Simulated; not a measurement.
Geometry optimisation, DFT PBEsol, scalar-relativistic, plane waves, PAW.

The input (input.yaml):

```yaml
crystal:
  lattice:
    - [-5.052, -8.750321, 0.0]
    - [7.578, -4.37516, 0.0]
    - [0.0, 0.0, 8.27]
  atoms:
    - { symbol: Si, position: [0.5, 0.33333333, 0.4378] }
    - { symbol: Si, position: [0.50000001, 0.66666667, 0.9378] }
    - { symbol: Si, position: [0.5, 0.33333333, 0.0622] }
    - { symbol: Si, position: [0.50000001, 0.66666667, 0.5622] }
    - { symbol: O, position: [0.5, 0.33333333, 0.25] }
    - { symbol: O, position: [0.50000001, 0.66666667, 0.75] }
    - { symbol: O, position: [0.62499999, 0.24999999, 0.0] }
    - { symbol: O, position: [0.625, 0.75, 0.5] }
    - { symbol: O, position: [0.5, 0.5, 0.0] }
    - { symbol: O, position: [0.62499999, 0.24999999, 0.5] }
    - { symbol: O, position: [0.625, 0.75, 0.0] }
    - { symbol: O, position: [0.5, 0.5, 0.5] }
    - { symbol: Si, position: [0.25000002, 0.83333334, 0.4378] }
    - { symbol: Si, position: [0.25, 0.16666667, 0.9378] }
    - { symbol: Si, position: [0.25000002, 0.83333334, 0.0622] }
    - { symbol: Si, position: [0.25, 0.16666667, 0.5622] }
    - { symbol: O, position: [0.25000002, 0.83333334, 0.25] }
    - { symbol: O, position: [0.25, 0.16666667, 0.75] }
    - { symbol: O, position: [0.37500001, 0.75000001, 0.0] }
    - { symbol: O, position: [0.375, 0.25, 0.5] }
    - { symbol: O, position: [0.24999999, 0.0, 0.0] }
    - { symbol: O, position: [0.37500001, 0.75000001, 0.5] }
    - { symbol: O, position: [0.375, 0.25, 0.0] }
    - { symbol: O, position: [0.24999999, 0.0, 0.5] }
    - { symbol: Si, position: [1.0e-08, 0.33333334, 0.4378] }
    - { symbol: Si, position: [2.0e-08, 0.66666668, 0.9378] }
    - { symbol: Si, position: [1.0e-08, 0.33333334, 0.0622] }
    - { symbol: Si, position: [2.0e-08, 0.66666668, 0.5622] }
    - { symbol: O, position: [1.0e-08, 0.33333334, 0.25] }
    - { symbol: O, position: [2.0e-08, 0.66666668, 0.75] }
    - { symbol: O, position: [0.125, 0.25, 0.0] }
    - { symbol: O, position: [0.12500002, 0.75000001, 0.5] }
    - { symbol: O, position: [1.0e-08, 0.50000001, 0.0] }
    - { symbol: O, position: [0.125, 0.25, 0.5] }
    - { symbol: O, position: [0.12500002, 0.75000001, 0.0] }
    - { symbol: O, position: [1.0e-08, 0.50000001, 0.5] }
    - { symbol: Si, position: [0.75, 0.83333334, 0.4378] }
    - { symbol: Si, position: [0.74999998, 0.16666666, 0.9378] }
    - { symbol: Si, position: [0.75, 0.83333334, 0.0622] }
    - { symbol: Si, position: [0.74999998, 0.16666666, 0.5622] }
    - { symbol: O, position: [0.75, 0.83333334, 0.25] }
    - { symbol: O, position: [0.74999998, 0.16666666, 0.75] }
    - { symbol: O, position: [0.875, 0.75, 0.0] }
    - { symbol: O, position: [0.87499998, 0.24999999, 0.5] }
    - { symbol: O, position: [0.74999998, -1.0e-08, 0.0] }
    - { symbol: O, position: [0.875, 0.75, 0.5] }
    - { symbol: O, position: [0.87499998, 0.24999999, 0.0] }
    - { symbol: O, position: [0.74999998, -1.0e-08, 0.5] }
    - { symbol: Ge, position: [0.43841888, 1.04472525, 0.8455224] }
basis:
  ecutwfc: 420.0
kpoints:
  mp_grid: { grid: [1, 1, 2] }
hamiltonian:
  xc: pbesol
  pseudopotentials: { kind: paw, paw: { folder: soft_1 } }
scf:
  occupations: { method: gaussian, width: 0.05 }
  lower_state_search: "off"
relax:
  f_tol: 0.03
  max_steps: 60
  adjacent_minimum: "off"
```

Launched with:

```bash
$ dft run input.yaml --threads 2 --pin off --max-ram 5120MiB --backend cpu --events-out ev --progress --plain --runs-dir out
```

Q: Where does it end, and by what steps?

A: It converged. Limits of this set-up: coarse k mesh, PAW files made for another functional, a small cell, in which the defect meets its images. After 40 steps the energy has fallen by 9.080 eV; Ge49 moved furthest, 1.47 Å. Parted: Si14–Ge49 (2.31 → 3.34 Å). Joined: Si16–Ge49 (3.20 → 2.48 Å).

| step | energy less start (eV) | largest force component (eV/Å) | accepted |
| --- | --- | --- | --- |
| 0 | 0.0000 | 5.052 | yes |
| 2 | -1.6399 | 1.102 | yes |
| 4 | -2.0510 | 0.354 | yes |
| 6 | -2.5472 | 0.765 | yes |
| 8 | -3.7341 | 1.977 | yes |
| 10 | -6.2894 | 0.831 | yes |
| 12 | -8.4670 | 0.537 | yes |
| 14 | -8.8520 | 0.467 | yes |
| 16 | -8.9023 | 0.300 | yes |
| 18 | -8.9607 | 0.294 | yes |
| 20 | -9.0106 | 0.157 | yes |
| 22 | -9.0255 | 0.090 | yes |
| 24 | -9.0363 | 0.259 | yes |
| 26 | -9.0510 | 0.056 | yes |
| 28 | -9.0553 | 0.058 | yes |
| 30 | -9.0613 | 0.050 | yes |
| 32 | -9.0661 | 0.074 | yes |
| 34 | -9.0711 | 0.038 | yes |
| 36 | -9.0755 | 0.065 | yes |
| 38 | -9.0787 | 0.062 | yes |
| 40 | -9.0804 | 0.020 | yes |

```xyz
49
Lattice="-5.0520 -8.7503 0.0000 7.5780 -4.3752 0.0000 0.0000 0.0000 8.2700" Properties=species:S:1:pos:R:3
Si 0.135 -5.998 3.619
Si 2.528 -7.228 7.771
Si -0.045 -5.925 0.535
Si 2.822 -7.172 4.649
O 0.161 -6.432 2.062
O 3.104 -7.171 6.248
O -1.551 -6.274 0.071
O 3.167 -8.662 4.095
O 0.996 -6.699 -0.444
O -1.324 -6.376 4.315
O 2.598 -8.740 0.039
O 1.263 -6.865 4.391
Si 5.243 -5.457 3.507
Si -0.180 -2.976 7.903
Si 4.924 -5.602 0.501
Si -0.280 -3.113 4.560
O 5.085 -4.949 1.972
O -0.321 -3.381 6.322
O 3.437 -6.247 0.411
O 0.421 -4.429 3.796
O -1.600 -2.410 0.170
O 3.816 -6.113 3.957
O 0.187 -4.324 0.457
O -1.092 -2.093 3.524
Si 2.330 -1.669 3.741
Si 4.985 -2.775 7.756
Si 2.303 -1.532 0.636
Si 5.170 -2.652 4.691
O 2.036 -1.940 2.169
O 5.245 -2.231 6.255
O 0.954 -1.844 -0.209
O 5.589 -4.203 4.479
O 3.505 -2.410 0.008
O 1.108 -2.144 4.668
O 5.133 -4.393 -0.559
O 3.680 -2.478 4.125
Si 2.731 -10.164 3.642
Si -2.587 -7.407 7.830
Si 2.530 -10.270 0.544
Si -2.479 -7.488 4.752
O 3.063 -10.340 2.073
O -2.268 -7.863 6.308
O 1.012 -10.825 0.475
O -2.356 -8.828 3.880
O -4.100 -6.834 -0.370
O 1.161 -10.421 3.913
O -2.412 -8.701 0.519
O -3.929 -6.809 4.501
Ge 5.478 -8.810 5.593
```

Time of the run: 5.6 min on 2 threads of Intel(R) Xeon(R) Platinum 8488C (Sapphire Rapids), on a shared host, peak memory 1.5 GiB.
